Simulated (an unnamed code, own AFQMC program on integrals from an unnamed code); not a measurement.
# PdGe (triplet): AFQMC on the coupled-cluster ladder, def2-TZVP

Aim: compute PdGe (triplet) with auxiliary-field quantum Monte Carlo on the same integrals as coupled cluster, and set the energies side by side.

Computed with the unnamed code, Gaussian basis, and an in-house AFQMC program on its integrals; all values are calculated. Level: def2-TZVP, frozen cores.

To be run: PBE (unrestricted); CCSD(T) on UHF; CCSDT(Q) on UHF; r2SCAN (unrestricted); PBE0 (unrestricted); B3LYP (unrestricted); CCSD(T) on UHF; wB97M-V (unrestricted); B2PLYP (unrestricted); CCSD(T) on UHF; Phaseless AFQMC, CISD trial on UHF.

2 further runs of the same task are left out: 2 that didn't finish.

### Step 1. What is computed

The geometry is a PBE0/def2-TZVP stationary point (not a proven minimum) of the parent state, kept for this charge and spin. No spin-orbit coupling is included. Elements past krypton take def2 core potentials. The filled d shell of Ge may be among the frozen orbitals whatever the setting's name suggests; the logs give the count.

2 atoms, charge 0, spin multiplicity 3.

Atoms are counted from 1 here; the program's logs count them from 0.

Bond lengths: Pd1–Ge2 2.190 Å.

### Step 2. PBE (unrestricted)

in.yaml

```yaml
crystal:
  periodic: [false, false, false]
  atoms:
    - {symbol: Pd, position_ang: [0.000000, 0.000000, 0.000000]}
    - {symbol: Ge, position_ang: [0.000000, 0.000000, 2.190000]}
basis:
  gaussian: {orbitals: def2-TZVP}
magnetization: {spin_polarized: true, initial_magnetization: 2}
hamiltonian: {xc: {name: PBE}}
output: {orbitals: {seedname: orbitals}}
```

Command:

```
dft run in.yaml --threads 1 --pin off --events-out ev --progress --plain --max-ram 8192MiB --backend cpu
```

Log:

```text
Functional definition: PBE
  name "PBE"
  cite "Perdew, Burke & Ernzerhof, Phys. Rev. Lett. 77, 3865 (1996) doi:10.1103/PhysRevLett.77.3865"
  parent pbe
  parameter kappa = 0.804
  parameter beta = 0.06672455060314922
  exchange = pbe_x(kappa = kappa, mu = beta*pi^2/3)
  correlation = pbe_c(beta = beta)
717 factors; their error is unknown
mean field evaluation 1: about -59982.4588 eV, gradient 4.6e1 eV
mean field evaluation 2: about -59530.6089 eV, gradient 2.1e2 eV
mean field evaluation 4: about -59972.2227 eV, gradient 6.4e1 eV
mean field evaluation 8: about -59989.9350 eV, gradient 4.2e-1 eV
mean field evaluation 16: about -59989.9196 eV, gradient 1.7e-4 eV
mean field evaluation 32: about -59989.3838 eV, gradient 2.0e0 eV
mean field evaluation 64: about -59989.8201 eV, gradient 3.0e0 eV
mean field evaluation 96: about -59989.3838 eV, gradient 2.0e0 eV
mean field -59989.91962294 eV, -2204.5888835150 hartree, gradient 1.3e-5 eV, S^2 2.005868; 8 other end points of the search recorded, 0 dependent functions left out
reference -59989.91966086 eV, -2204.5888849087 hartree; 26, 24 occupied and 62, 64 virtual orbitals, 717 factors
Total energy: -59989.91966086 eV, -2204.5888849087 hartree
```

Run time: 13 s. Hardware: 1 thread of AMD EPYC 7R13 (Zen 3), shared host; peak memory 1.7 GiB.

From the report: ⟨S²⟩ of the determinant 2.006 (pure triplet: 2.00).

### Step 3. CCSD(T) on UHF

Edit in.yaml of step 2 so:

```diff
@@ -8,3 +8,2 @@
 magnetization: {spin_polarized: true, initial_magnetization: 2}
-hamiltonian: {xc: {name: PBE}}
-output: {orbitals: {seedname: orbitals}}
+correlation: {method: ccsd_t, electrons: outside_noble_gas, hamiltonian_folder: ham}
```

Command:

```
dft run in.yaml --threads 1 --pin off --events-out ev --progress --plain --max-ram 24576MiB --backend cuda --devices 0, --max-vram 18GiB
```

Log, cut to the lines that bear on the results:

```text
Functional definition: HF
  name "HF"
  cite "Fock, Z. Phys. 61, 126 (1930) doi:10.1007/BF01340294"
  parent pbe
[...]
709 factors; integrals over basis functions are off by at most 9.9e-4 eV
[...]
mean field -59929.63765872 eV, -2202.3735621907 hartree, gradient 2.0e-6 eV, S^2 2.062861; 35 other end points of the search recorded, 0 dependent functions left out
determinant -59929.63765872 eV, -2202.3735621907 hartree, with singles and doubles -59939.60591476 eV, -2202.7398888432 hartree
determinant -59929.15041600 eV, -2202.3556563507 hartree, with singles and doubles -59938.74035080 eV, -2202.7080799546 hartree
determinant -59928.93829226 eV, -2202.3478609472 hartree, with singles and doubles -59937.71024882 eV, -2202.6702244049 hartree
determinant -59928.78450678 eV, -2202.3422094349 hartree, with singles and doubles -59938.32873021 eV, -2202.6929531767 hartree
[...]
determinant -59927.19670986 eV, -2202.2838589744 hartree, with singles and doubles -59937.39293783 eV, -2202.6585634412 hartree
determinant -59926.87553219 eV, -2202.2720559127 hartree, with singles and doubles -59936.41013528 eV, -2202.6224461138 hartree
determinant -59926.27198908 eV, -2202.2498761126 hartree, with singles and doubles -59935.56024562 eV, -2202.5912132445 hartree
18 core orbitals not correlated: weight in the atoms' cores, before any rotation towards them, 1.000 or more for the frozen orbitals, at most 0.000 for the correlated occupied ones
reference -59929.63765872 eV, -2202.3735621907 hartree; 8, 6 occupied and 62, 64 virtual orbitals, 709 factors
second order -10.29886311 eV of doubles, -0.00000000 eV of singles
cycle   1  -9.93283371 eV  change   -1.9e-1 eV  update   2.0e-2
[...]
cycle  15  -9.95387452 eV  change   -9.2e-6 eV  update   9.0e-6
perturbative correction -0.53134681 eV, -0.0195266352 hartree
Total energy: -59940.12288005 eV, -2202.7588869675 hartree
```

Wall time 18 s (1 × NVIDIA H100 80GB HBM3 with 1 thread of AMD EPYC 7R13 (Zen 3), shared host); peak host memory 1.7 GiB.

From the report: ⟨S²⟩ of the determinant 2.063 (pure triplet: 2.00); correlation -10.4852 eV; T1 0.043; largest double amplitude 0.04.

This run also writes the integrals to the folder ham.

### Step 4. CCSDT(Q) on UHF

Edit in.yaml of step 3 so:

```diff
@@ -8,2 +8,2 @@
 magnetization: {spin_polarized: true, initial_magnetization: 2}
-correlation: {method: ccsd_t, electrons: outside_noble_gas, hamiltonian_folder: ham}
+correlation: {method: ccsdt_q, electrons: outside_noble_gas}
```

The command is unchanged.

Log, cut to the lines that bear on the results:

```text
Functional definition: HF
  name "HF"
  cite "Fock, Z. Phys. 61, 126 (1930) doi:10.1007/BF01340294"
  parent pbe
[...]
1194 factors; integrals over basis functions are off by at most 2.3e-7 eV
[...]
mean field -59929.63775554 eV, -2202.3735657485 hartree, gradient 2.2e-6 eV, S^2 2.062861; 35 other end points of the search recorded, 0 dependent functions left out
determinant -59929.63775554 eV, -2202.3735657485 hartree, with singles and doubles -59939.60600461 eV, -2202.7398921451 hartree
determinant -59929.15051809 eV, -2202.3556601025 hartree, with singles and doubles -59938.74045011 eV, -2202.7080836040 hartree
determinant -59928.93838754 eV, -2202.3478644487 hartree, with singles and doubles -59937.71033977 eV, -2202.6702277473 hartree
determinant -59928.78459664 eV, -2202.3422127373 hartree, with singles and doubles -59938.32881683 eV, -2202.6929563600 hartree
[...]
determinant -59927.19680294 eV, -2202.2838623951 hartree, with singles and doubles -59937.39301833 eV, -2202.6585663993 hartree
determinant -59926.87561841 eV, -2202.2720590813 hartree, with singles and doubles -59936.41021701 eV, -2202.6224491171 hartree
determinant -59926.27207921 eV, -2202.2498794250 hartree, with singles and doubles -59935.56034167 eV, -2202.5912167744 hartree
18 core orbitals not correlated: weight in the atoms' cores, before any rotation towards them, 1.000 or more for the frozen orbitals, at most 0.000 for the correlated occupied ones
reference -59929.63775554 eV, -2202.3735657485 hartree; 8, 6 occupied and 62, 64 virtual orbitals, 1194 factors
second order -10.29885779 eV of doubles, -0.00000000 eV of singles
cycle   1  -9.39819735 eV  change    9.0e-1 eV  update   1.7e-1
[...]
cycle  31  -10.50030929 eV  change   -2.4e-7 eV  update   1.5e-6
perturbative correction -0.04350935 eV, -0.0015989391 hartree
Total energy: -59940.18157418 eV, -2202.7610439367 hartree
```

It took 28 s on 1 × NVIDIA H100 80GB HBM3 with 1 thread of AMD EPYC 7R13 (Zen 3), shared host; peak host memory 1.7 GiB.

From the report: ⟨S²⟩ of the determinant 2.063 (pure triplet: 2.00); correlation -10.5438 eV; T1 0.051; largest double amplitude 0.06.

### Step 5. r2SCAN (unrestricted)

Edit in.yaml of step 4 so:

```diff
@@ -8,2 +8,2 @@
 magnetization: {spin_polarized: true, initial_magnetization: 2}
-correlation: {method: ccsdt_q, electrons: outside_noble_gas}
+hamiltonian: {xc: {name: r2SCAN}}
```

Command:

```
dft run in.yaml --threads 1 --pin off --events-out ev --progress --plain --max-ram 8192MiB --backend cpu
```

Log, cut to the lines that bear on the results:

```text
Functional definition: r2SCAN
  name "r2SCAN"
  cite "Furness, Kaplan, Ning, Perdew & Sun, J. Phys. Chem. Lett. 11, 8208 (2020) doi:10.1021/acs.jpclett.0c02405"
  cite "Furness, Kaplan, Ning, Perdew & Sun, J. Phys. Chem. Lett. 11, 9248 (2020) doi:10.1021/acs.jpclett.0c03077"
  parent r2scan
[...]
717 factors; their error is unknown
[...]
mean field -59998.58451069 eV, -2204.9073122664 hartree, gradient 2.4e-5 eV, S^2 2.012789; 9 other end points of the search recorded, 0 dependent functions left out
reference -59998.58452871 eV, -2204.9073129288 hartree; 26, 24 occupied and 62, 64 virtual orbitals, 717 factors
Total energy: -59998.58452871 eV, -2204.9073129288 hartree
```

It took 34 s on 1 thread of AMD EPYC 7R13 (Zen 3), shared host; peak memory 1.7 GiB.

From the report: ⟨S²⟩ of the determinant 2.013 (pure triplet: 2.00).

### Step 6. PBE0 (unrestricted)

Edit in.yaml of step 5 so:

```diff
@@ -8,2 +8,3 @@
 magnetization: {spin_polarized: true, initial_magnetization: 2}
-hamiltonian: {xc: {name: r2SCAN}}
+hamiltonian: {xc: {name: PBE0}}
+output: {orbitals: {seedname: orbitals}}
```

Same command.

Log, cut to the lines that bear on the results:

```text
Functional definition: PBE0
  name "PBE0"
  cite "Adamo & Barone, J. Chem. Phys. 110, 6158 (1999) doi:10.1063/1.478522"
  cite "Perdew, Burke & Ernzerhof, Phys. Rev. Lett. 77, 3865 (1996) doi:10.1103/PhysRevLett.77.3865"
  parent pbe
[...]
709 factors; integrals over basis functions are off by at most 9.9e-4 eV
[...]
mean field -59990.21251711 eV, -2204.5996471772 hartree, gradient 4.5e-5 eV, S^2 2.014184; 2 other end points of the search recorded, 0 dependent functions left out
reference -59990.21254609 eV, -2204.5996482423 hartree; 26, 24 occupied and 62, 64 virtual orbitals, 709 factors
Total energy: -59990.21254609 eV, -2204.5996482423 hartree
```

Wall time 6.5 s (1 thread of AMD EPYC 7R13 (Zen 3), shared host); peak memory 1.7 GiB.

From the report: ⟨S²⟩ of the determinant 2.014 (pure triplet: 2.00).

### Step 7. B3LYP (unrestricted)

Edit in.yaml of step 6 so:

```diff
@@ -8,3 +8,2 @@
 magnetization: {spin_polarized: true, initial_magnetization: 2}
-hamiltonian: {xc: {name: PBE0}}
-output: {orbitals: {seedname: orbitals}}
+hamiltonian: {xc: {name: B3LYP}}
```

The command is unchanged.

Log, cut to the lines that bear on the results:

```text
Functional definition: B3LYP
  name "B3LYP"
  cite "Stephens, Devlin, Chabalowski & Frisch, J. Phys. Chem. 98, 11623 (1994) doi:10.1021/j100096a001"
  cite "Becke, Phys. Rev. A 38, 3098 (1988) doi:10.1103/PhysRevA.38.3098"
  cite "Lee, Yang & Parr, Phys. Rev. B 37, 785 (1988) doi:10.1103/PhysRevB.37.785"
  cite "Vosko, Wilk & Nusair, Can. J. Phys. 58, 1200 (1980) doi:10.1139/p80-159"
[...]
709 factors; integrals over basis functions are off by at most 9.9e-4 eV
[...]
mean field -60000.18452573 eV, -2204.9661117347 hartree, gradient 7.3e-5 eV, S^2 2.007288; 3 other end points of the search recorded, 0 dependent functions left out
reference -60000.18471061 eV, -2204.9661185291 hartree; 26, 24 occupied and 62, 64 virtual orbitals, 709 factors
Total energy: -60000.18471061 eV, -2204.9661185291 hartree
```

Wall time 6 s (1 thread of AMD EPYC 7R13 (Zen 3), shared host); peak memory 1.7 GiB.

From the report: ⟨S²⟩ of the determinant 2.007 (pure triplet: 2.00).

[end of part 1 of 2]
